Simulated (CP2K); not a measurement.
The system is MoW.

```
W Mo
1.0
     2.73610    0.00000    0.00000
    -0.91296    2.57929    0.00000
     0.00000    0.00000    4.48659
W Mo
1 1
Cartesian
  0.9116 1.2896 2.2433
  0.0000 0.0000 0.0000
```

The cell comes from a database or a generator and needn't be the stable form of this composition.

| Quantity | Value |
| --- | --- |
| Program | CP2K 2026.2 |
| Task | relaxation of cell and atoms |
| Functional | LDA |
| Potentials or basis | GTH_POTENTIALS W GTH-PADE-q14, Mo GTH-PADE-q14; TZVP-MOLOPT-PBE-GTH basis |
| Density cutoff | 6123 eV |
| k mesh | 8 × 8 × 5 |
| Occupations | fermi-dirac, width 0.01 eV |
| Spin | no spin polarisation |

At the start: pressure -34.8 GPa; volume 15.83 Å³/atom.

**Question.** Where does the relaxation end?

**Answer.** Over 12 steps the energy falls by 135.2 meV/atom and the volume is 14.71 Å³/atom (-7.1 %); space group Cmmm (No. 65, to 0.05 Å).

The path:
```
step  energy change (eV)  largest force (eV/Å)  volume (Å³)
   1              0.0000                0.0000        31.66
   2             -0.1380                0.0000        30.92
   3             -0.2386                0.0000        29.56
   4             -0.2426                0.0000        29.59
   5             -0.2666                0.0000        29.64
   6             -0.2695                0.0000        29.50
   7             -0.2701                0.0000        29.41
   8             -0.2701                0.0000        29.40
   9             -0.2704                0.0000        29.40
  10             -0.2704                0.0000        29.41
  11             -0.2704                0.0000        29.42
  12             -0.2704                0.0000        29.42
```

Final structure:
```xyz
2
Lattice="2.6934 0.0000 0.0000 -0.9358 2.5258 0.0000 0.0000 0.0000 4.3246" Properties=species:S:1:pos:R:3 pbc="T T T"
W     0.8788    1.2629    2.1623
Mo    0.0000    0.0000    0.0000
```

Caveat: the basis of atomic orbitals isn't converged, which shifts pressures, moduli and gaps.

The LDA cell relaxation behind this (2 atoms in its input) took 35 min (wall time) on one thread of Intel Xeon Platinum 8488C (Sapphire Rapids). Command: `OMP_NUM_THREADS=1 cp2k.psmp -i mow_vcrelax.inp -o mow_vcrelax.out`. The host was shared, so the time is rough.
